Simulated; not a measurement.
# SrDy3Ru: what a guessed cell relaxes into

The task: take a trial cell of SrDy3Ru to zero force and stress.

Method: DFT PBE, scalar-relativistic, plane waves, PAW; 4f electrons in the core of a trivalent norm-conserving potential.

## (1) The system as given

It takes space group Pm-3m (No. 221, cubic). Conventional cell: a = 4.953 Å, b = 4.953 Å, c = 4.953 Å, α = 90.00°, β = 90.00°, γ = 90.00°. Sr (site symmetry m-3m) is surrounded by 12 Dy at 3.50 Å. Dy (site symmetry 4/mmm) is surrounded by 2 Ru at 2.48 Å. Ru (site symmetry m-3m) has 6 Dy at 2.48 Å as nearest neighbours.

Structure file:

```cif
data_structure
_symmetry_space_group_name_H-M 'P 1'
_symmetry_Int_Tables_number 1
_cell_length_a 4.9532
_cell_length_b 4.9532
_cell_length_c 4.9532
_cell_angle_alpha 90.000
_cell_angle_beta 90.000
_cell_angle_gamma 90.000
_cell_volume 121.52
loop_
_atom_site_label
_atom_site_type_symbol
_atom_site_fract_x
_atom_site_fract_y
_atom_site_fract_z
_atom_site_occupancy
Sr1 Sr 0.00000 0.00000 0.00000 1
Dy1 Dy 0.00000 0.50000 0.50000 1
Dy2 Dy 0.50000 0.00000 0.50000 1
Dy3 Dy 0.50000 0.50000 0.00000 1
Ru1 Ru 0.50000 0.50000 0.50000 1
```

Recipe of the guess: species swapped into a database cell of Ce3AlN (Pm-3m, No. 221), with Dy on the Ce sites, Sr on the Al sites and Ru on the N sites. Lengths come from tabulated atomic sizes and are only a guess.

## (2) Probe: one point on a coarse mesh

Contents of input.yaml:

```yaml
crystal:
  lattice:
    - [4.95321853, 0.0, 0.0]
    - [0.0, 4.95321853, 0.0]
    - [0.0, 0.0, 4.95321853]
  atoms:
    - { symbol: Sr, position: [0.0, 0.0, 0.0] }
    - { symbol: Dy, position: [0.0, 0.5, 0.5] }
    - { symbol: Dy, position: [0.5, 0.0, 0.5] }
    - { symbol: Dy, position: [0.5, 0.5, 0.0] }
    - { symbol: Ru, position: [0.5, 0.5, 0.5] }
basis:
  ecutwfc: 630
kpoints:
  mp_grid: { grid: [4, 4, 4] }
hamiltonian:
  xc: pbe
  pseudopotentials:
    kind: paw
    paw: { Dy: "pseudopotentials/pbe/nc/lanthanide_3plus/Dy.nc.paw" }
scf:
  occupations: { method: gaussian, width: 0.1 }
  lower_state_search: "off"
output:
  forces: true
  stress: true
  eigenvalues: true
```

On the command line:

```
dft run input.yaml --threads 1 --pin off --max-ram 2560MiB --backend cpu --events-out ev --progress --plain --runs-dir out
```

What it wrote, cut to the lines that bear on the results:

```text
[...]
SCF converged after 11 iterations
Free energy (F): -12964.508785 eV
[...]
E sigma→0 (E₀):  -12964.491939 eV
Entropy (-TS):   -0.033692 eV (-6.738 meV/atom)
Fermi energy:    13.618129 eV
[...]
--- Forces (eV/Å), atoms counted from 1 ---
  atom   1  Sr    -0.00000000    -0.00000000    -0.00000000
  atom   2  Dy     0.00000000     0.00000000     0.00000000
  atom   3  Dy     0.00000000    -0.00000000     0.00000000
  atom   4  Dy     0.00000000    -0.00000000    -0.00000000
  atom   5  Ru     0.00000000     0.00000000    -0.00000000
[...]
--- Stress (GPa, compression-positive) ---
       23.062023      -0.000000       0.000000
       -0.000000      23.062023       0.000000
        0.000000       0.000000      23.062023
  P = ⅓ Tr σ = 23.0620 GPa (230.620 kbar)
--- Band table (eV; the first three rows and the last of 10) ---
[...]
```

Run time: 5.5 s. Hardware: 1 thread of Arm Neoverse V2, shared host; peak memory 0.41 GiB.

Read-out: pressure 23.1 GPa, largest force 0.00 eV/Å, gap on this mesh none (metal). A cheap, loose relaxation comes first.

## (3) Coarse relaxation

Edit input.yaml of step 2 so:

```diff
@@ -27 +27,6 @@
   eigenvalues: true
+relax:
+  adjacent_minimum: "off"
+  f_tol: 0.04
+  max_steps: 70
+  cell: { stress_tol: 0.4 }
```

On the command line:

```
dft run input.yaml --threads 1 --pin off --max-ram 2560MiB --backend cpu --events-out ev --progress --plain --runs-dir out
```

What it wrote:

```text
Warning: RAYON_NUM_THREADS=1 ignored (pool sized by the plan → 1); use --threads N
Dy: read from a norm-conserving record beside PAW files; such a site has no one-centre terms, and under a hybrid no exact exchange with its core (scaled_semilocal), whatever hamiltonian.pseudopotentials.frozen_core_exchange says
Engine: dft, aarch64-unknown-linux-gnu
Pseudopotentials: kind: paw
Pseudopotential: Sr, paw, valence charge 10, recommended cutoff 420 eV (normal), Sr.paw
Pseudopotential: Dy, nc, valence charge 11, recommended cutoff 625.861884 eV (normal), <dir>
Pseudopotential: Ru, paw, valence charge 16, recommended cutoff 420 eV (normal), Ru.paw
Functional definition: PBE
  parameter kappa = 0.804
  parameter beta = 0.06672455060314922
  exchange = pbe_x(kappa = kappa, mu = beta*pi^2/3)
  correlation = pbe_c(beta = beta)
Crystal: 5 atoms, lattice volume = 121.524 Å³
Basis set: ecut = 630 eV, 4385 PW (Γ), exchange–correlation on 90×90×90 points (8 copies of the dense FFT grid, shifted against one another)
Bands: 36, of which v1, the nominal top of the filled ones, is band 30 counted from 1 (29 counted from 0)
Symmetry: 48 space group operations
Space group: Pm-3m (ITA 221), of the structure as read, at distance tolerance 5.0e-5 Å
k-points: 10 of 64
Non-local potential: Sr, projectors of the file, l = 0: 3, l = 1: 2, l = 2: 2
Non-local potential: Dy, projectors of the file, l = 0: 2, l = 1: 2, l = 2: 2, l = 3: 1
Non-local potential: Ru, projectors of the file, l = 0: 3, l = 1: 2, l = 2: 2, l = 3: 1
PAW form: soft (Blöchl's): semilocal exchange-correlation on the pseudo side does not see the compensation charge
PAW one-centre angular grid: Sr, 110 points (default); XC on 64 Gauss nodes
PAW one-centre angular grid: Ru, 590 points (default); XC on 64 Gauss nodes
Initial density: superposition of atomic densities (chi_scale 0.1, normalization cell, long waves kept (reshape's long-wave potential 0.00 eV rms))
Initial wavefunctions: pseudopotential atomic-orbital guess
Functional: x = pbe(κ = 0.804, μ = 0.2195149727645171), c = pbe(β = 0.06672455060314922)
SCF iter   1: F=—  HF=-12969.505830 eV  |F-HF|=—  |Δ(HF+E_count)|=         —  Δρ=1.40e-1  dr2=4.34e1  ethr=3.10e-3  ⟨swp⟩=10.8  Hψ=2053  notcnv=0
preconditioner: auto → Kerker (q_TF=auto, 2.419 Å⁻¹)  [metal: Δε(μ)=0.080 eV  Ē_g=3.281 eV  σ=0.100 eV  W_gap=0.42  n_scr=26 (ndim 8)  ℏωp=14.7 eV  f_vac=0.000  D(μ)=7.28/eV (n_scr^D=80)]
SCF iter   2: F=—  HF=-12965.605172 eV  |F-HF|=—  |Δ(HF+E_count)|=    3.90e0  Δρ=6.43e-2  dr2=9.17e0  ethr=3.10e-3  ⟨swp⟩=5.8  Hψ=1137  notcnv=0  defer=9
preconditioner: auto → Resta (q_TF=auto, 2.419 Å⁻¹)  ε∞=12.2  [insulator: Δε(μ)=0.136 eV  Ē_g=4.385 eV  σ=0.100 eV  W_gap=0.53  n_scr=26 (ndim 8)  ℏωp=14.7 eV  f_vac=0.000  D(μ)=2.98/eV (n_scr^D=18)  ε∞_Penn≈12.2]
SCF iter   3: F=—  HF=-12964.531821 eV  |F-HF|=—  |Δ(HF+E_count)|=    1.07e0  Δρ=1.90e-2  dr2=7.26e-1  ethr=3.10e-3  ⟨swp⟩=4.1  Hψ=879  notcnv=0  defer=9
SCF iter   4: F=—  HF=-12964.555155 eV  |F-HF|=—  |Δ(HF+E_count)|=   2.33e-2  Δρ=1.22e-2  dr2=3.73e-1  ethr=1.23e-3  ⟨swp⟩=4.2  Hψ=948  notcnv=0  defer=7
SCF iter   5: F=—  HF=-12964.523175 eV  |F-HF|=—  |Δ(HF+E_count)|=   3.20e-2  Δρ=7.16e-3  dr2=1.34e-1  ethr=6.33e-4  ⟨swp⟩=1.7  Hψ=454  notcnv=0  defer=7
SCF iter   6: F=—  HF=-12964.509130 eV  |F-HF|=—  |Δ(HF+E_count)|=   1.40e-2  Δρ=1.43e-3  dr2=6.61e-3  ethr=2.28e-4  ⟨swp⟩=3.0  Hψ=594  notcnv=0  defer=7
SCF iter   7: F=—  HF=-12964.509018 eV  |F-HF|=—  |Δ(HF+E_count)|=   1.12e-4  Δρ=5.74e-4  dr2=1.06e-3  ethr=1.12e-5  ⟨swp⟩=2.6  Hψ=562  notcnv=0  defer=7
SCF iter   8: F=—  HF=-12964.508927 eV  |F-HF|=—  |Δ(HF+E_count)|=   9.06e-5  Δρ=3.27e-4  dr2=3.20e-4  ethr=1.79e-6  ⟨swp⟩=2.4  Hψ=545  notcnv=0  defer=7
SCF iter   9: F=—  HF=-12964.508883 eV  |F-HF|=—  |Δ(HF+E_count)|=   4.39e-5  Δρ=6.93e-5  dr2=1.28e-5  ethr=5.43e-7  ⟨swp⟩=2.3  Hψ=471  notcnv=0  defer=7
SCF iter  10: F=—  HF=-12964.508785 eV  |F-HF|=—  |Δ(HF+E_count)|=   9.83e-5  Δρ=1.58e-5  dr2=2.08e-7  ethr=2.17e-8  ⟨swp⟩=3.3  Hψ=729  notcnv=0  defer=7
SCF iter  11: F=-12964.508785 eV  HF=-12964.508785 eV  |F-HF|=4.61e-8  |Δ(HF+E_count)|=   6.86e-8  Δρ=7.34e-6  dr2=6.37e-8  ethr=1.69e-10  ⟨swp⟩=16.6  Hψ=2434  notcnv=0
SCF 1 converged in 11 iterations: F = -12964.508785 eV  dr2 = 6.37e-8
relax step   1: F+E_penalty+E_count = -12964.50878464 eV  Δ(F+E_penalty+E_count) = +0.000e0 eV  max|allowed force component| = 7.039e-29 eV/Å  Δτ_max = 0.0000 Å  P = +23.062 GPa  Ω = 121.524 Å³  (11 SCF iters, dr2 threshold 1.00e-7 eV, accepted)
Crystal: 5 atoms, lattice volume = 140.178 Å³
Basis set: ecut = 630 eV, 5041 PW (Γ), exchange–correlation on 90×90×90 points (8 copies of the dense FFT grid, shifted against one another)
Initial density: handed on by an earlier stage of this run
Initial wavefunctions: those handed on with the density
iter 1 solved again at ethr=8.19e-4 eV; its pass at ethr=3.10e-3 eV (dr2=4.83e-1 eV) is discarded
SCF iter   1: F=—  HF=-12966.374825 eV  |F-HF|=—  |Δ(HF+E_count)|=         —  Δρ=1.21e-2  dr2=4.84e-1  ethr=8.19e-4  ⟨swp⟩=1.3  Hψ=2700  notcnv=0
preconditioner: auto → Resta (q_TF=auto, 2.362 Å⁻¹)  ε∞=16.6  [insulator: Δε(μ)=0.126 eV  Ē_g=3.467 eV  σ=0.100 eV  W_gap=0.57  n_scr=26 (ndim 8)  ℏωp=13.7 eV  f_vac=0.000  D(μ)=2.94/eV (n_scr^D=18)  ε∞_Penn≈16.6]
SCF iter   2: F=—  HF=-12966.334060 eV  |F-HF|=—  |Δ(HF+E_count)|=   4.08e-2  Δρ=8.82e-3  dr2=1.50e-1  ethr=8.19e-4  ⟨swp⟩=3.0  Hψ=618  notcnv=0
SCF iter   3: F=—  HF=-12966.318346 eV  |F-HF|=—  |Δ(HF+E_count)|=   1.57e-2  Δρ=2.66e-3  dr2=7.82e-3  ethr=2.54e-4  ⟨swp⟩=2.6  Hψ=582  notcnv=0  defer=2
SCF iter   4: F=—  HF=-12966.317977 eV  |F-HF|=—  |Δ(HF+E_count)|=   3.69e-4  Δρ=4.77e-4  dr2=9.31e-4  ethr=1.32e-5  ⟨swp⟩=2.6  Hψ=647  notcnv=0  defer=2
SCF iter   5: F=—  HF=-12966.317911 eV  |F-HF|=—  |Δ(HF+E_count)|=   6.62e-5  Δρ=2.77e-4  dr2=2.70e-4  ethr=1.58e-6  ⟨swp⟩=2.9  Hψ=538  notcnv=0  defer=2
SCF iter   6: F=—  HF=-12966.317770 eV  |F-HF|=—  |Δ(HF+E_count)|=   1.41e-4  Δρ=1.29e-4  dr2=7.02e-5  ethr=4.58e-7  ⟨swp⟩=1.8  Hψ=433  notcnv=0  defer=2
SCF iter   7: F=—  HF=-12966.317759 eV  |F-HF|=—  |Δ(HF+E_count)|=   1.16e-5  Δρ=2.27e-5  dr2=2.15e-6  ethr=1.19e-7  ⟨swp⟩=2.1  Hψ=524  notcnv=0  defer=2
SCF iter   8: F=-12966.317759 eV  HF=-12966.317759 eV  |F-HF|=8.73e-9  |Δ(HF+E_count)|=   2.49e-7  Δρ=4.25e-6  dr2=1.76e-8  ethr=8.47e-10  ⟨swp⟩=13.2  Hψ=2190  notcnv=0
SCF 2 converged in 8 iterations: F = -12966.317759 eV  dr2 = 1.76e-8
relax step   2: F+E_penalty+E_count = -12966.31775850 eV  Δ(F+E_penalty+E_count) = -1.809e0 eV  max|allowed force component| = 3.992e-29 eV/Å  Δτ_max = 0.0000 Å  P = +9.357 GPa  Ω = 140.178 Å³  energy of the carried Pulay correction = -8.626e-3 eV  (8 SCF iters, dr2 threshold 5.00e-7 eV, accepted)
Crystal: 5 atoms, lattice volume = 156.527 Å³
Basis set: ecut = 630 eV, 5575 PW (Γ), exchange–correlation on 90×90×90 points (8 copies of the dense FFT grid, shifted against one another)
iter 1 solved again at ethr=5.54e-4 eV; its pass at ethr=3.10e-3 eV (dr2=3.27e-1 eV) is discarded
SCF iter   1: F=—  HF=-12966.901032 eV  |F-HF|=—  |Δ(HF+E_count)|=         —  Δρ=9.78e-3  dr2=3.30e-1  ethr=5.54e-4  ⟨swp⟩=1.6  Hψ=2537  notcnv=0
preconditioner: auto → Resta (q_TF=auto, 2.319 Å⁻¹)  ε∞=17.8  [insulator: Δε(μ)=0.149 eV  Ē_g=3.153 eV  σ=0.100 eV  W_gap=0.56  n_scr=26 (ndim 8)  ℏωp=12.9 eV  f_vac=0.000  D(μ)=2.35/eV (n_scr^D=18)  ε∞_Penn≈17.8]
SCF iter   2: F=—  HF=-12966.867716 eV  |F-HF|=—  |Δ(HF+E_count)|=   3.33e-2  Δρ=2.60e-3  dr2=1.60e-2  ethr=5.54e-4  ⟨swp⟩=2.4  Hψ=520  notcnv=0
SCF iter   3: F=—  HF=-12966.864281 eV  |F-HF|=—  |Δ(HF+E_count)|=   3.44e-3  Δρ=1.23e-3  dr2=3.21e-3  ethr=2.71e-5  ⟨swp⟩=2.6  Hψ=612  notcnv=0
SCF iter   4: F=—  HF=-12966.864389 eV  |F-HF|=—  |Δ(HF+E_count)|=   1.08e-4  Δρ=3.99e-4  dr2=5.72e-4  ethr=5.44e-6  ⟨swp⟩=2.7  Hψ=624  notcnv=0
SCF iter   5: F=—  HF=-12966.864344 eV  |F-HF|=—  |Δ(HF+E_count)|=   4.51e-5  Δρ=1.85e-4  dr2=1.26e-4  ethr=9.69e-7  ⟨swp⟩=3.0  Hψ=658  notcnv=0
SCF iter   6: F=—  HF=-12966.864217 eV  |F-HF|=—  |Δ(HF+E_count)|=   1.27e-4  Δρ=1.09e-4  dr2=4.88e-5  ethr=2.14e-7  ⟨swp⟩=1.6  Hψ=438  notcnv=0
SCF iter   7: F=—  HF=-12966.864212 eV  |F-HF|=—  |Δ(HF+E_count)|=   5.73e-6  Δρ=2.53e-5  dr2=2.63e-6  ethr=8.28e-8  ⟨swp⟩=2.1  Hψ=437  notcnv=0
SCF iter   8: F=-12966.864211 eV  HF=-12966.864211 eV  |F-HF|=7.79e-8  |Δ(HF+E_count)|=   2.99e-7  Δρ=4.87e-6  dr2=8.89e-8  ethr=8.47e-10  ⟨swp⟩=11.8  Hψ=2108  notcnv=0
SCF 3 converged in 8 iterations: F = -12966.864211 eV  dr2 = 8.89e-8
relax step   3: F+E_penalty+E_count = -12966.86421127 eV  Δ(F+E_penalty+E_count) = -5.465e-1 eV  max|allowed force component| = 3.483e-29 eV/Å  Δτ_max = 0.0000 Å  P = +1.846 GPa  Ω = 156.527 Å³  energy of the carried Pulay correction = -1.524e-2 eV  (8 SCF iters, dr2 threshold 5.00e-7 eV, accepted)
[... 11 lines left out ...]
relax step   4: F+E_penalty+E_count = -12966.89001447 eV  Δ(F+E_penalty+E_count) = -2.580e-2 eV  max|allowed force component| = 1.065e-29 eV/Å  Δτ_max = 0.0000 Å  P = +0.100 GPa  Ω = 161.142 Å³  energy of the carried Pulay correction = -1.698e-2 eV  (6 SCF iters, dr2 threshold 5.00e-7 eV, accepted)
[... 10 lines left out ...]
relax step   5: F+E_penalty+E_count = -12966.99277181 eV  Δ(F+E_penalty+E_count) = -1.028e-1 eV  max|allowed force component| = 1.223e-29 eV/Å  Δτ_max = 0.0000 Å  P = +0.954 GPa  Ω = 161.142 Å³  stress off target by 9.54e-1 GPa  SCF on the basis re-selected at this cell (its energy is not comparable with the rows above)  (6 SCF iters)
[... 13 lines left out ...]
relax step   6: F+E_penalty+E_count = -12967.00047024 eV  Δ(F+E_penalty+E_count) = -7.698e-3 eV  max|allowed force component| = 7.902e-30 eV/Å  Δτ_max = 0.0000 Å  P = +0.136 GPa  Ω = 163.754 Å³  energy of the carried Pulay correction = -1.103e-3 eV  (6 SCF iters, dr2 threshold 5.00e-7 eV, accepted)
iter 1 solved again at ethr=2.66e-6 eV; its pass at ethr=3.10e-3 eV (dr2=1.57e-3 eV) is discarded
SCF iter   1: F=—  HF=-12967.001681 eV  |F-HF|=—  |Δ(HF+E_count)|=         —  Δρ=8.47e-5  dr2=3.27e-7  ethr=2.66e-6  ⟨swp⟩=5.0  Hψ=3133  notcnv=0
eigensolver tolerance schedule: the retry pair's looser diagonalisation over-reported the residual by 4811.81 of it (diagonalisation noise at an unbounded share of the residual, at the tolerance the schedule requests for it); recorded, not acted on — ethr = c·dr2/N_el stays at c = 1.0e-1
preconditioner: auto → Kerker (q_TF=auto, 2.301 Å⁻¹)  [metal: Δε(μ)=0.119 eV  Ē_g=2.965 eV  σ=0.100 eV  W_gap=0.48  n_scr=32 (ndim 8)  ℏωp=12.6 eV  f_vac=0.000  D(μ)=2.80/eV (n_scr^D=18)]
SCF iter   2: F=—  HF=-12967.001640 eV  |F-HF|=—  |Δ(HF+E_count)|=   4.13e-5  Δρ=4.27e-5  dr2=8.78e-8  ethr=5.54e-10  ⟨swp⟩=5.6  Hψ=1271  notcnv=0
iter 3 did not close the SCF: its close was put off for the readings that it lacked (scf_convergence_deferred on its scf_iter line)
SCF iter   3: F=-12967.001662 eV  HF=-12967.001662 eV  |F-HF|=1.56e-7  |Δ(HF+E_count)|=   2.20e-5  Δρ=4.06e-6  dr2=2.65e-9  ethr=1.49e-10  ⟨swp⟩=2.5  Hψ=625  notcnv=0
iter 4 did not close the SCF: its close was put off for the readings that it lacked (scf_convergence_deferred on its scf_iter line)
SCF iter   4: F=-12967.001662 eV  HF=-12967.001662 eV  |F-HF|=6.55e-11  |Δ(HF+E_count)|=   1.55e-7  Δρ=7.80e-7  dr2=5.65e-10  ethr=4.49e-12  ⟨swp⟩=3.2  Hψ=698  notcnv=0
iter 5 did not close the SCF: its close was put off for the readings that it lacked (scf_convergence_deferred on its scf_iter line)
SCF iter   5: F=-12967.001662 eV  HF=-12967.001662 eV  |F-HF|=1.82e-11  |Δ(HF+E_count)|=  4.73e-11  Δρ=2.82e-7  dr2=1.22e-10  ethr=1.00e-12  ⟨swp⟩=2.6  Hψ=599  notcnv=0
SCF iter   6: F=-12967.001662 eV  HF=-12967.001662 eV  |F-HF|=0.00e0  |Δ(HF+E_count)|=  3.27e-11  Δρ=7.40e-8  dr2=9.63e-12  ethr=1.00e-12  ⟨swp⟩=7.7  Hψ=1624  notcnv=0
SCF 7 converged in 6 iterations: F = -12967.001662 eV  dr2 = 9.63e-12
relax step   7: F+E_penalty+E_count = -12967.00166227 eV  Δ(F+E_penalty+E_count) = -1.192e-3 eV  max|allowed force component| = 1.541e-29 eV/Å  Δτ_max = 0.0000 Å  P = +0.138 GPa  Ω = 163.754 Å³  stress off target by 1.38e-1 GPa  SCF on the basis re-selected at this cell (its energy is not comparable with the rows above)  (6 SCF iters)
basis re-selected at this cell: Δ(F+E_penalty+E_count) = -1.192e-3 eV, ΔP = +0.002 GPa vs the last step (what re-selecting the basis moved, of the pressure what is left beyond the Pulay correction that the steps carried, after the strain that the cell walked since its last selection, with what the two solves' SCF thresholds leave and, on support functions, any second-order correction that the steps lacked; it is no measure of the basis error at this ecutwfc). This SCF's stress stands 1.38e-1 GPa from its target on what of the cell is left free (relax.cell.stress_tol is 4.00e-1 GPa) and its largest allowed force component is 1.54e-29 eV/Å (relax.f_tol is 4.00e-2 eV/Å): within both
SCF converged after 6 iterations
Free energy (F): -12967.001662 eV
Harris-Foulkes:  -12967.001662 eV  (|F-HF|=0.00e0)
Internal energy: -12966.987673 eV  (E = F + TS)
E sigma→0 (E₀):  -12966.994667 eV
Entropy (-TS):   -0.013990 eV (-2.798 meV/atom)
Fermi energy:    9.561000 eV
--- Per-component energies (eV) ---
  E_band       = -758.225350
  E_kinetic    = 1623.150615
  E_local      = -5425.315821  (includes V_loc(G=0)·N_el)
  E_nonlocal   = 620.563689
  E_hartree    = 1844.633203
  E_xc         = -1254.433794
  E_vxc        = -1000.131185  (∫ρ·V_xc dr)
  E_paw        = -6157.372466  (= ΣΔE_a)
  E_vpaw       = -265.759089  (= ΣTr[D̂ρ^β])
  E_aug_tail   = 0.000078  (compensation charges beyond the density's cutoff)
  E_ewald      = -4218.213177
  E_smearing   = -0.013990  (= −TS)
  E_closure    = -0.000000  (closes the sum)
  Σ components = -12967.001662   (vs F -12967.001662, Δ=0.00e0)
--- Forces (eV/Å), atoms counted from 1 ---
  atom   1  Sr     0.00000000     0.00000000     0.00000000
  atom   2  Dy     0.00000000     0.00000000    -0.00000000
  atom   3  Dy    -0.00000000     0.00000000    -0.00000000
  atom   4  Dy     0.00000000    -0.00000000    -0.00000000
  atom   5  Ru    -0.00000000     0.00000000    -0.00000000
  max |Σ_I F_I| component: 2.68e-29 eV/Å
--- Stress (GPa, compression-positive) ---
        0.138488      -0.000000      -0.000000
       -0.000000       0.138488       0.000000
       -0.000000       0.000000       0.138488
  P = ⅓ Tr σ = 0.1385 GPa (1.385 kbar)
--- Band table (eV; the first three rows and the last of 10) ---
  k-point 0: bands = ["-62.2710", "-38.1841", "-38.1687", "-38.1687", "-32.3577", "-32.3577", "-32.3577", "-26.4676", "-14.0708", "-14.0708", "-14.0708", "-14.0036", "-14.0036", "-14.0036", "-13.7981", "-13.7981", "-13.7981", "-8.4903", "-8.4903", "-8.4903", "4.5860", "6.6902", "6.6902", "6.6902", "6.8610", "6.8610", "7.6706", "8.2835", "8.2835", "10.4850", "10.4850", "10.4850", "10.9351", "10.9351", "10.9351", "12.8720"]
  k-point 1: bands = ["-62.2710", "-38.1830", "-38.1724", "-38.1687", "-32.3577", "-32.3577", "-32.3509", "-26.4675", "-14.0586", "-14.0586", "-14.0581", "-14.0091", "-14.0091", "-14.0049", "-13.8485", "-13.8058", "-13.8058", "-8.4977", "-8.4918", "-8.4918", "5.0094", "6.7423", "6.9054", "6.9323", "6.9323", "7.0005", "7.9907", "8.2949", "8.6161", "10.2694", "10.2694", "10.3639", "10.5922", "10.7833", "10.7833", "12.6894"]
  k-point 2: bands = ["-62.2710", "-38.1790", "-38.1790", "-38.1687", "-32.3577", "-32.3577", "-32.3442", "-26.4675", "-14.0392", "-14.0392", "-14.0363", "-14.0218", "-14.0218", "-14.0062", "-13.9079", "-13.8138", "-13.8138", "-8.5050", "-8.4932", "-8.4932", "5.6850", "6.6695", "6.7976", "6.9427", "7.2454", "7.2454", "8.0919", "9.0178", "9.1525", "9.7559", "9.7559", "10.2344", "10.8922", "10.9593", "10.9593", "11.4914"]
  k-point 9: bands = ["-62.2709", "-38.1789", "-38.1789", "-38.1789", "-32.3442", "-32.3442", "-32.3442", "-26.4673", "-14.1100", "-14.1100", "-14.1100", "-14.0595", "-13.9374", "-13.9374", "-13.9374", "-13.8294", "-13.8294", "-8.4948", "-8.4948", "-8.4948", "7.4441", "7.4441", "7.4441", "7.8315", "7.8315", "7.8315", "8.0674", "8.6482", "8.6482", "9.1453", "10.5447", "10.5447", "10.5447", "10.9186", "10.9186", "10.9186"]
--- Relaxed structure (5 steps of the walk, 5 accepted, 2 SCFs on fresh bases) ---
  F+E_penalty+E_count = -12967.00166227 eV   max|allowed force component| = 1.541e-29 eV/Å   (the final SCF, on the basis selected at the relaxed cell)
  cell:  # Å, volume = 163.7541 Å³
    - [5.47096703989965, 4.277169418159986e-33, -1.2839532962581573e-33]
    - [3.2500067811534605e-33, 5.47096703989965, 5.135813185032628e-34]
    - [-6.4197664812907865e-34, 5.135813185032628e-34, 5.47096703989965]
  atoms:
    - { symbol: Sr, position: [-1.0530648374270434e-34, -7.128438899516643e-36, -1.620099749567849e-37] }
    - { symbol: Dy, position: [5.6703491255969185e-36, 0.5, 0.5] }
    - { symbol: Dy, position: [0.5, 3.402209474817626e-36, 0.5] }
    - { symbol: Dy, position: [0.5, 0.5, -1.620099751011794e-37] }
    - { symbol: Ru, position: [0.5, 0.5, 0.5] }
```

Run time: 40 s. Hardware: 1 thread of Arm Neoverse V2, shared host; peak memory 0.46 GiB.

The steps of the relaxation:

```csv
step,energy from step 1 (eV/cell),largest force component (eV/Å),pressure (GPa),volume (Å³)
1,0.0000,0.0000,23.06,121.52
2,-1.8090,0.0000,9.36,140.18
3,-2.3554,0.0000,1.85,156.53
4,-2.3812,0.0000,0.10,161.14
5,-2.4840,0.0000,0.95,161.14
6,-2.4917,0.0000,0.14,163.75
7,-2.4929,0.0000,0.14,163.75
```

Step 1 is the start. Steps 5, 7 each repeat the geometry before them on a plane-wave basis chosen anew, so the energy can jump there without any move.

|  | before | after | change |
| --- | --- | --- | --- |
| a (Å) | 4.953 | 5.471 | +10.5 % |
| b (Å) | 4.953 | 5.471 | +10.5 % |
| c (Å) | 4.953 | 5.471 | +10.5 % |
| volume (Å³/atom) | 24.30 | 32.75 | +34.8 % |
| shortest distance (Å) | 2.477 | 2.735 | +10.5 % |
| space group (0.01 Å) | Pm-3m | Pm-3m | same |

Forces and stress were held to the start's 48 operations: a distortion of lower symmetry was not tested.

[end of part 1 of 2]
